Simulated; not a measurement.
# C: a frozen normal mode, part 2 of 2

Aim: for C, freeze in mode 26 at growing amplitude.

DFT r2SCAN, scalar-relativistic, plane waves, PAW.

**8. Point x = 0.200 Å**

A COD entry behind a cell of this session may itself be a prediction, so a difference from it is no test against experiment.

input.yaml reads:

```yaml
crystal:
  lattice:
    - [1.2556695594, 0.7249611581, 10.3359979285]
    - [-1.2556695594, 0.7249611581, 10.3359979285]
    - [0.0, -1.4499223163, 10.3359979285]
  atoms:
    - { symbol: C, position: [0.0251603443, 0.0251603443, 0.0251603443] }
    - { symbol: C, position: [0.9732921324, 0.9732921324, 0.9732921324] }
    - { symbol: C, position: [0.114711875, 0.114711875, 0.114711875] }
    - { symbol: C, position: [0.8977539868, 0.8977539868, 0.8977539868] }
    - { symbol: C, position: [0.1577193666, 0.1577193666, 0.1577193666] }
    - { symbol: C, position: [0.839240601, 0.839240601, 0.839240601] }
    - { symbol: C, position: [0.3757000361, 0.3757000361, 0.3757000361] }
    - { symbol: C, position: [0.6274735241, 0.6274735241, 0.6274735241] }
    - { symbol: C, position: [0.4198829339, 0.4198829339, 0.4198829339] }
    - { symbol: C, position: [0.5690651998, 0.5690651998, 0.5690651998] }
basis:
  ecutwfc: 500
kpoints:
  mp_grid: { grid: [12, 12, 12] }
hamiltonian:
  xc: r2scan
scf:
  occupations: { method: gaussian, width: 0.05 }
output:
  forces: true
  stress: true
  eigenvalues: true
```

The run is started by

```console
> dft run input.yaml --threads 2 --pin off --max-ram 5120MiB --backend cpu --events-out ev --progress --plain --runs-dir out
```

What it wrote, shortened:

```text
[...]
SCF converged after 9 iterations
Free energy (F): -2510.289764 eV
[...]
E sigma→0 (E₀):  -2510.289764 eV
Fermi energy:    16.102706 eV
[...]
--- Forces (eV/Å), atoms counted from 1 ---
  atom   1  C     -0.00000000     0.00000000    -0.70346656
  atom   2  C      0.00000000    -0.00000000     3.91134640
  atom   3  C     -0.00000000     0.00000000   -16.81057845
  atom   4  C      0.00000000     0.00000000    -9.42958589
  atom   5  C      0.00000000    -0.00000000     4.84727039
  atom   6  C     -0.00000000    -0.00000000     2.70838312
  atom   7  C      0.00000000     0.00000000    -4.66758799
  atom   8  C     -0.00000000     0.00000000    -2.54113607
[...]
--- Stress (GPa, compression-positive) ---
        9.919465       0.000000       0.000000
        0.000000       9.919465      -0.000000
        0.000000      -0.000000      30.637568
  P = ⅓ Tr σ = 16.8255 GPa (168.255 kbar)
--- Band table (eV; the first three rows and the last of 189) ---
  k-point 0: bands = ["-9.6824", "-8.5773", "-8.3385", "-5.9710", "-3.7843", "0.7522", "1.6555", "7.0462", "8.4908", "9.1414", "9.1414", "10.4670", "10.4670", "10.8974", "10.8974", "11.7052", "11.7052", "14.7227", "15.2667", "15.2667", "17.8233", "18.8785", "18.8785", "20.3041", [...]
[...]
```

It took 9.4 s on 2 threads of AMD EPYC 9R45 (Zen 5), shared host; peak memory 0.69 GiB.

**9. x = -0.150 Å**

input.yaml reads:

```yaml
crystal:
  lattice:
    - [1.2556695594, 0.7249611581, 10.3359979285]
    - [-1.2556695594, 0.7249611581, 10.3359979285]
    - [0.0, -1.4499223163, 10.3359979285]
  atoms:
    - { symbol: C, position: [0.0245608941, 0.0245608941, 0.0245608941] }
    - { symbol: C, position: [0.9765997484, 0.9765997484, 0.9765997484] }
    - { symbol: C, position: [0.1041840288, 0.1041840288, 0.1041840288] }
    - { symbol: C, position: [0.8864665748, 0.8864665748, 0.8864665748] }
    - { symbol: C, position: [0.1588555035, 0.1588555035, 0.1588555035] }
    - { symbol: C, position: [0.8434245207, 0.8434245207, 0.8434245207] }
    - { symbol: C, position: [0.3742180346, 0.3742180346, 0.3742180346] }
    - { symbol: C, position: [0.6234017953, 0.6234017953, 0.6234017953] }
    - { symbol: C, position: [0.4294197747, 0.4294197747, 0.4294197747] }
    - { symbol: C, position: [0.5788691251, 0.5788691251, 0.5788691251] }
basis:
  ecutwfc: 500
kpoints:
  mp_grid: { grid: [12, 12, 12] }
hamiltonian:
  xc: r2scan
scf:
  occupations: { method: gaussian, width: 0.05 }
output:
  forces: true
  stress: true
  eigenvalues: true
```

The run is started by

```console
> dft run input.yaml --threads 2 --pin off --max-ram 5120MiB --backend cpu --events-out ev --progress --plain --runs-dir out
```

What it wrote, shortened:

```text
[...]
SCF converged after 9 iterations
Free energy (F): -2512.139758 eV
[...]
E sigma→0 (E₀):  -2512.139758 eV
Fermi energy:    16.188781 eV
[...]
--- Forces (eV/Å), atoms counted from 1 ---
  atom   1  C     -0.00000000    -0.00000000     0.69612085
  atom   2  C      0.00000000     0.00000000    -3.42772066
  atom   3  C     -0.00000000    -0.00000000     8.32858553
  atom   4  C      0.00000000    -0.00000000    14.41886091
  atom   5  C      0.00000000     0.00000000    -0.08536894
  atom   6  C     -0.00000000     0.00000000    -7.38843844
  atom   7  C      0.00000000    -0.00000000     0.42820473
  atom   8  C     -0.00000000    -0.00000000     6.44859836
[...]
--- Stress (GPa, compression-positive) ---
        6.003077       0.000000       0.000000
        0.000000       6.003077      -0.000000
        0.000000      -0.000000      20.975886
  P = ⅓ Tr σ = 10.9940 GPa (109.940 kbar)
--- Band table (eV; the first three rows and the last of 189) ---
  k-point 0: bands = ["-9.6042", "-8.4095", "-8.2779", "-5.6852", "-4.1055", "0.6091", "1.3307", "7.0379", "7.8893", "9.4265", "9.4265", "10.8704", "10.8704", "11.4839", "11.4839", "12.3888", "12.3888", "13.4522", "14.9338", "14.9338", "18.5728", "18.6358", "18.6358", "20.3927", [...]
[...]
```

Wall time 9.1 s (2 threads of AMD EPYC 9R45 (Zen 5), shared host); peak memory 0.69 GiB.

**10. Point x = 0.100 Å**

input.yaml reads:

```yaml
crystal:
  lattice:
    - [1.2556695594, 0.7249611581, 10.3359979285]
    - [-1.2556695594, 0.7249611581, 10.3359979285]
    - [0.0, -1.4499223163, 10.3359979285]
  atoms:
    - { symbol: C, position: [0.0249890728, 0.0249890728, 0.0249890728] }
    - { symbol: C, position: [0.9742371656, 0.9742371656, 0.9742371656] }
    - { symbol: C, position: [0.111703919, 0.111703919, 0.111703919] }
    - { symbol: C, position: [0.8945290119, 0.8945290119, 0.8945290119] }
    - { symbol: C, position: [0.1580439772, 0.1580439772, 0.1580439772] }
    - { symbol: C, position: [0.8404360067, 0.8404360067, 0.8404360067] }
    - { symbol: C, position: [0.3752766071, 0.3752766071, 0.3752766071] }
    - { symbol: C, position: [0.626310173, 0.626310173, 0.626310173] }
    - { symbol: C, position: [0.4226077455, 0.4226077455, 0.4226077455] }
    - { symbol: C, position: [0.5718663213, 0.5718663213, 0.5718663213] }
basis:
  ecutwfc: 500
kpoints:
  mp_grid: { grid: [12, 12, 12] }
hamiltonian:
  xc: r2scan
scf:
  occupations: { method: gaussian, width: 0.05 }
output:
  forces: true
  stress: true
  eigenvalues: true
```

The run is started by

```console
> dft run input.yaml --threads 2 --pin off --max-ram 5120MiB --backend cpu --events-out ev --progress --plain --runs-dir out
```

What it wrote, shortened:

```text
[...]
SCF converged after 9 iterations
Free energy (F): -2514.102537 eV
[...]
E sigma→0 (E₀):  -2514.102537 eV
Fermi energy:    16.035459 eV
[...]
--- Forces (eV/Å), atoms counted from 1 ---
  atom   1  C     -0.00000000     0.00000000    -0.37244287
  atom   2  C      0.00000000    -0.00000000     2.13338667
  atom   3  C     -0.00000000     0.00000000    -7.89531862
  atom   4  C      0.00000000     0.00000000    -6.25107593
  atom   5  C      0.00000000    -0.00000000     1.48043700
  atom   6  C     -0.00000000    -0.00000000     1.96938234
  atom   7  C      0.00000000     0.00000000    -1.60630911
  atom   8  C     -0.00000000     0.00000000    -1.95905922
[...]
--- Stress (GPa, compression-positive) ---
        3.056938       0.000000       0.000000
        0.000000       3.056938      -0.000000
        0.000000      -0.000000       7.031932
  P = ⅓ Tr σ = 4.3819 GPa (43.819 kbar)
--- Band table (eV; the first three rows and the last of 189) ---
[...]
```

Run time: 9.1 s. Hardware: 2 threads of AMD EPYC 9R45 (Zen 5), shared host; peak memory 0.69 GiB.

**11. At x = -0.050 Å**

input.yaml reads:

```yaml
crystal:
  lattice:
    - [1.2556695594, 0.7249611581, 10.3359979285]
    - [-1.2556695594, 0.7249611581, 10.3359979285]
    - [0.0, -1.4499223163, 10.3359979285]
  atoms:
    - { symbol: C, position: [0.0247321656, 0.0247321656, 0.0247321656] }
    - { symbol: C, position: [0.9756547153, 0.9756547153, 0.9756547153] }
    - { symbol: C, position: [0.1071919849, 0.1071919849, 0.1071919849] }
    - { symbol: C, position: [0.8896915497, 0.8896915497, 0.8896915497] }
    - { symbol: C, position: [0.158530893, 0.158530893, 0.158530893] }
    - { symbol: C, position: [0.8422291151, 0.8422291151, 0.8422291151] }
    - { symbol: C, position: [0.3746414636, 0.3746414636, 0.3746414636] }
    - { symbol: C, position: [0.6245651464, 0.6245651464, 0.6245651464] }
    - { symbol: C, position: [0.426694963, 0.426694963, 0.426694963] }
    - { symbol: C, position: [0.5760680036, 0.5760680036, 0.5760680036] }
basis:
  ecutwfc: 500
kpoints:
  mp_grid: { grid: [12, 12, 12] }
hamiltonian:
  xc: r2scan
scf:
  occupations: { method: gaussian, width: 0.05 }
output:
  forces: true
  stress: true
  eigenvalues: true
  write_density: true
  write_potential: true
  elf: true
  volumetric_format: npy
```

The run is started by

```console
> dft run input.yaml --threads 2 --pin off --max-ram 5120MiB --backend cpu --events-out ev --progress --plain --runs-dir out
```

What it wrote:

```text
Warning: RAYON_NUM_THREADS=2 ignored (pool sized by the plan → 2); use --threads N
basis.fft_grid_basis auto: the FFT boxes are laid along the combinations [[1, -1, 0], [0, 1, 0], [0, -1, 1]] of the cell's own vectors, 2.511, 10.437 and 2.511 Å long. The dense box has 20×80×20 points. Along the cell's own vectors, as sized, it would have 80×80×80, 16.00 times as many. Of the 6 symmetry operations that the crystal satisfies within crystal.symmetry.tolerance (time reversal apart; of a slab, those that keep its plane) the dense box along the cell's own vectors carries 6, and the one as laid loses 4 of those. basis.fft_grid_basis: typed keeps the cell's own vectors: state it where this run's energies or levels are differenced outside the engine with another run's, or held beside a run that keeps those vectors. Those combinations have planes normal to reciprocal vector 3, as the cell's own vectors have. Each planar average written beside output.write_density, output.write_potential has a row for each plane of the box: 20. The volumetric files lie along those combinations, not along the cell's own vectors: a cube or XSF file states them, and fields.json those of NumPy files.
[... 9 set-up lines as earlier in the session ...]
Crystal: 10 atoms, lattice volume = 56.454 Å³
Basis set: ecut = 500 eV, 1435 PW (Γ), FFT grids on a1−a2, a2, −a2+a3, exchange–correlation on 80×320×80 points (64 copies of the dense FFT grid, shifted against one another)
Bands: 30, of which v1, the nominal top of the filled ones, is band 20 counted from 1 (19 counted from 0)
[... 2 set-up lines as earlier in the session ...]
k-points: 189 of 1728 (time reversal used)
[... 7 set-up lines as earlier in the session ...]
SCF iter   1: F=—  HF=-2514.830708 eV  |F-HF|=—  |Δ(HF+E_count)|=         —  Δρ=9.47e-3  dr2=1.96e-2  dr2_τ=1.93e0  ethr=1.77e-3  ⟨swp⟩=6.0  Hψ=27806  notcnv=0  defer=114
preconditioner: auto → none  [insulator: Δε(μ)=4.314 eV  Ē_g=18.022 eV  σ=0.050 eV  W_gap=1.00  n_scr=8 (ndim 8)  ℏωp=31.3 eV  f_vac=0.000  D(μ)=0.00/eV (n_scr^D=0)  ε∞_Penn≈4.0]
SCF iter   2: F=—  HF=-2515.112058 eV  |F-HF|=—  |Δ(HF+E_count)|=   2.81e-1  Δρ=5.89e-3  dr2=8.66e-3  dr2_τ=4.52e-4  ethr=4.91e-5  ⟨swp⟩=2.1  Hψ=12178  notcnv=0  defer=694
SCF iter   3: F=—  HF=-2515.113025 eV  |F-HF|=—  |Δ(HF+E_count)|=   9.67e-4  Δρ=2.70e-3  dr2=8.14e-3  dr2_τ=2.27e-4  ethr=2.16e-5  ⟨swp⟩=2.2  Hψ=8953  notcnv=0  defer=694
SCF iter   4: F=—  HF=-2515.111825 eV  |F-HF|=—  |Δ(HF+E_count)|=   1.20e-3  Δρ=7.19e-4  dr2=1.17e-3  dr2_τ=4.84e-5  ethr=2.03e-5  ⟨swp⟩=2.1  Hψ=8013  notcnv=0  defer=694
SCF iter   5: F=—  HF=-2515.111575 eV  |F-HF|=—  |Δ(HF+E_count)|=   2.50e-4  Δρ=2.15e-4  dr2=2.17e-5  dr2_τ=3.35e-6  ethr=2.92e-6  ⟨swp⟩=2.0  Hψ=6908  notcnv=0  defer=691
SCF iter   6: F=—  HF=-2515.111573 eV  |F-HF|=—  |Δ(HF+E_count)|=   2.25e-6  Δρ=9.69e-5  dr2=6.90e-6  dr2_τ=3.89e-7  ethr=5.42e-8  ⟨swp⟩=2.3  Hψ=8624  notcnv=0  defer=691
SCF iter   7: F=—  HF=-2515.111573 eV  |F-HF|=—  |Δ(HF+E_count)|=   1.86e-8  Δρ=5.87e-5  dr2=2.03e-6  dr2_τ=1.29e-7  ethr=1.73e-8  ⟨swp⟩=2.2  Hψ=7320  notcnv=0  defer=691
SCF iter   8: F=-2515.111573 eV  HF=-2515.111573 eV  |F-HF|=1.48e-8  |Δ(HF+E_count)|=   8.58e-8  Δρ=1.40e-5  dr2=5.46e-8  dr2_τ=6.02e-9  ethr=2.50e-10  ⟨swp⟩=13.7  Hψ=40436  notcnv=0
SCF 1 converged in 8 iterations: F = -2515.111573 eV  dr2 = 5.46e-8
SCF converged after 8 iterations
Free energy (F): -2515.111573 eV
Harris-Foulkes:  -2515.111573 eV  (|F-HF|=1.48e-8)
Internal energy: -2515.111573 eV  (E = F + TS)
E sigma→0 (E₀):  -2515.111573 eV
Fermi energy:    15.980422 eV
--- Per-component energies (eV) ---
  E_band       = 153.355659
  E_kinetic    = 922.588624
  E_local      = -606.983511  (includes V_loc(G=0)·N_el)
  E_nonlocal   = 263.173453
  E_hartree    = 134.222058
  E_xc         = -479.766806
  E_vxc        = -663.017087  (∫ρ·V_xc dr)
  E_paw        = -1007.329113  (= ΣΔE_a)
  E_vpaw       = -65.851771  (= ΣTr[D̂ρ^β])
  E_aug_tail   = 0.000043  (compensation charges beyond the density's cutoff)
  E_vtau       = 35.002575  (kinetic-family band-sum trace: ∫τ·v_τ [+ j·A + Jᵃ·Aᵃ] dr)
  E_ewald      = -1740.768585
  E_core_change = -0.247737  (= ΣΔE_core)
  E_smearing   = -0.000000  (= −TS)
  E_closure    = 0.000000  (closes the sum)
  Σ components = -2515.111573   (vs F -2515.111573, Δ=0.00e0)
--- Forces (eV/Å), atoms counted from 1 ---
  atom   1  C     -0.00000000    -0.00000000     0.21372838
  atom   2  C      0.00000000     0.00000000    -1.14273989
  atom   3  C     -0.00000000    -0.00000000     3.35002511
  atom   4  C      0.00000000    -0.00000000     4.17122117
  atom   5  C      0.00000000     0.00000000    -0.24495591
  atom   6  C     -0.00000000     0.00000000    -1.70866210
  atom   7  C      0.00000000    -0.00000000     0.37371132
  atom   8  C     -0.00000000    -0.00000000     1.61584756
  atom   9  C      0.00000000     0.00000000    -3.04553330
  atom  10  C     -0.00000000     0.00000000    -3.58264075
  max |Σ_I F_I| component: 1.59e-6 eV/Å
--- Stress (GPa, compression-positive) ---
        0.612193       0.000000       0.000000
        0.000000       0.612193      -0.000000
        0.000000      -0.000000       2.075990
  P = ⅓ Tr σ = 1.1001 GPa (11.001 kbar)
--- Band table (eV; the first three rows and the last of 189) ---
  k-point 0: bands = ["-9.4036", "-8.2900", "-8.2000", "-5.2242", "-4.6926", "1.0670", "1.2995", "7.8069", "8.1435", "10.3185", "10.3185", "10.7743", "10.7743", "11.8792", "11.8792", "12.2241", "12.2241", "13.2094", "13.7898", "13.7898", "19.0259", "19.0259", "19.2427", "20.6183", "20.6183", "21.1150", "21.1150", "21.2621", "21.9194", "22.3108"]
  k-point 1: bands = ["-9.2232", "-8.1428", "-7.9899", "-5.0777", "-4.4991", "1.1289", "1.5335", "7.7615", "8.2643", "9.4168", "9.8951", "9.9328", "10.3925", "10.9777", "11.4862", "11.5399", "11.9402", "12.8923", "13.0270", "13.5000", "19.1620", "19.4327", "19.5225", "20.4326", "21.1137", "21.1172", "21.5570", "21.7444", "22.2662", "22.5433"]
  k-point 2: bands = ["-8.6842", "-7.6634", "-7.4022", "-4.6300", "-3.9333", "1.4149", "2.0950", "7.2399", "7.6521", "7.8232", "8.4215", "9.0397", "9.0672", "9.5334", "9.8315", "10.7557", "11.0942", "11.2161", "12.2793", "12.7860", "19.0166", "19.5348", "20.2535", "20.3624", "21.0865", "21.8560", "22.3218", "22.7088", "22.7141", "23.1250"]
  k-point 188: bands = ["-9.2027", "-9.0091", "-6.9867", "-6.7084", "-3.4236", "-0.8082", "4.3955", "4.4792", "10.2594", "10.2594", "10.8038", "11.1239", "11.1239", "11.2660", "11.2660", "11.9923", "12.7214", "12.7214", "13.5878", "13.5878", "19.4697", "19.4697", "19.7491", "19.8030", "19.8030", "20.8371", "21.6949", "21.6949", "22.0192", "22.2565"]
```

Wall time 16 s (2 threads of AMD EPYC 9R45 (Zen 5), shared host); peak memory 0.71 GiB.

Axes a, b and c in the maps are those of this run's conventional cell (a, b, c = 2.511, 2.511, 31.008 Å).

Density in a lattice plane of the grid's cell (edges 2.51 and 31.01 Å, at 0.000 of the third edge), which holds C.

Ten even steps from ' ' (0.10 e/Å³) to '@' (1.93 e/Å³):
```
::::::::::::
%%##==--==##
@@##::..::##
    ......  
    ::==::  
  ..==%%==..
::::::::::::
@@++..  ..++
::::::::::::
  ..==%%==..
--::::::::::
##==..  ..==
::::::::::::
  ..==%%==..
    ::==::  
    ......  
@@**::..::**
%%%%==--==%%
::::::::::::
%%==..  ..==
```
Columns run along the first of these edges and rows up along the second, over one cell in 6 and 20 even steps from the bottom left corner. Atoms in the plane (fractional): C at (1.00, 0.02), C at (0.00, 0.98), C at (0.00, 0.11), C at (1.00, 0.89), C at (1.00, 0.16), C at (0.00, 0.84), C at (0.00, 0.37), C at (1.00, 0.62), C at (0.00, 0.43), C at (0.00, 0.58).

ELF in the same plane.

Values, 12 rows by 6 columns:
```
0.35 0.45 0.53 0.49 0.53 0.45
0.17 0.70 0.80 0.58 0.80 0.70
0.02 0.12 0.53 0.71 0.53 0.12
0.04 0.06 0.25 0.42 0.25 0.07
0.22 0.54 0.53 0.24 0.53 0.53
0.04 0.24 0.81 0.94 0.81 0.24
0.34 0.57 0.53 0.28 0.53 0.57
0.04 0.07 0.25 0.42 0.25 0.07
0.02 0.13 0.53 0.71 0.53 0.13
0.14 0.69 0.80 0.57 0.80 0.70
0.43 0.52 0.52 0.44 0.52 0.52
0.93 0.82 0.25 0.04 0.25 0.82
```
Columns run along the first of these edges and rows up along the second, over one cell in 6 and 12 even steps from the bottom left corner. Atoms in the plane (fractional): C at (1.00, 0.02), C at (0.00, 0.98), C at (0.00, 0.11), C at (1.00, 0.89), C at (1.00, 0.16), C at (0.00, 0.84), C at (0.00, 0.37), C at (1.00, 0.62), C at (0.00, 0.43), C at (0.00, 0.58).

Both are smooth fields of the valence electrons: close to the nuclei they are not physical.

The highest ELF values outside the cores: 0.94 on the C–C line, 0.7 Å from C.

**12. Point x = 0.175 Å**

input.yaml reads:

```yaml
crystal:
  lattice:
    - [1.2556695594, 0.7249611581, 10.3359979285]
    - [-1.2556695594, 0.7249611581, 10.3359979285]
    - [0.0, -1.4499223163, 10.3359979285]
  atoms:
    - { symbol: C, position: [0.0251175264, 0.0251175264, 0.0251175264] }
    - { symbol: C, position: [0.9735283907, 0.9735283907, 0.9735283907] }
    - { symbol: C, position: [0.113959886, 0.113959886, 0.113959886] }
    - { symbol: C, position: [0.8969477431, 0.8969477431, 0.8969477431] }
    - { symbol: C, position: [0.1578005192, 0.1578005192, 0.1578005192] }
    - { symbol: C, position: [0.8395394525, 0.8395394525, 0.8395394525] }
    - { symbol: C, position: [0.3755941788, 0.3755941788, 0.3755941788] }
    - { symbol: C, position: [0.6271826863, 0.6271826863, 0.6271826863] }
    - { symbol: C, position: [0.4205641368, 0.4205641368, 0.4205641368] }
    - { symbol: C, position: [0.5697654802, 0.5697654802, 0.5697654802] }
basis:
  ecutwfc: 500
kpoints:
  mp_grid: { grid: [12, 12, 12] }
hamiltonian:
  xc: r2scan
scf:
  occupations: { method: gaussian, width: 0.05 }
output:
  forces: true
  stress: true
  eigenvalues: true
```

The run is started by

```console
> dft run input.yaml --threads 2 --pin off --max-ram 5120MiB --backend cpu --events-out ev --progress --plain --runs-dir out
```

What it wrote, shortened:

```text
[...]
SCF converged after 9 iterations
Free energy (F): -2511.444381 eV
[...]
E sigma→0 (E₀):  -2511.444381 eV
Fermi energy:    16.129040 eV
[...]
--- Forces (eV/Å), atoms counted from 1 ---
  atom   1  C     -0.00000000     0.00000000    -0.62118737
  atom   2  C      0.00000000    -0.00000000     3.50975501
  atom   3  C     -0.00000000     0.00000000   -14.50094647
  atom   4  C      0.00000000     0.00000000    -8.91751466
  atom   5  C      0.00000000    -0.00000000     3.78017783
  atom   6  C     -0.00000000    -0.00000000     2.59972862
  atom   7  C      0.00000000     0.00000000    -3.73809603
  atom   8  C     -0.00000000     0.00000000    -2.50338936
[...]
--- Stress (GPa, compression-positive) ---
        8.016086       0.000000       0.000000
        0.000000       8.016086      -0.000000
        0.000000      -0.000000      22.891584
  P = ⅓ Tr σ = 12.9746 GPa (129.746 kbar)
--- Band table (eV; the first three rows and the last of 189) ---
  k-point 0: bands = ["-9.6252", "-8.5142", "-8.2927", "-5.8568", "-3.9421", "0.8347", "1.6232", "7.2135", "8.4870", "9.3138", "9.3138", "10.5428", "10.5428", "11.0397", "11.0397", "11.7808", "11.7808", "14.5331", "14.9978", "14.9978", "17.9699", "18.9613", "18.9613", "20.3656", [...]
[...]
```

Wall time 9.6 s (2 threads of AMD EPYC 9R45 (Zen 5), shared host); peak memory 0.69 GiB.

**13. All points together**

Collected from the runs (energy zero: the undisturbed cell):

```csv
x (Å),ΔE (meV/cell),force along the mode (eV/Å),pressure (GPa),gap on the mesh (eV)
-0.200,5982.8,61.014,20.5,1.25
-0.150,3334.9,45.046,11.0,2.51
-0.100,1468.8,29.665,4.7,3.63
-0.050,363.1,14.617,1.1,4.38
0.000,0.0,0.000,0.0,4.74
0.050,351.1,-13.896,1.1,4.50
0.100,1372.2,-26.748,4.4,3.80
0.150,3004.8,-38.339,9.6,2.83
0.175,4030.3,-43.653,13.0,2.26
0.200,5184.9,-48.671,16.8,1.67
```

**14. Results**

The summary covers parts 1 to 2.

```
                                          quantity      value
                   harmonic wavenumber of the mode  1319 cm⁻¹
the same from the force at an amplitude of 0.050 Å  1317 cm⁻¹
```

The force at the smallest amplitude gives 1317 cm⁻¹ against 1319 cm⁻¹ from the phonon run, so the curve is close to a parabola there. The undisturbed cell stays the lowest of the sampled points. The gap on the mesh stays between 1.25 and 4.74 eV. 
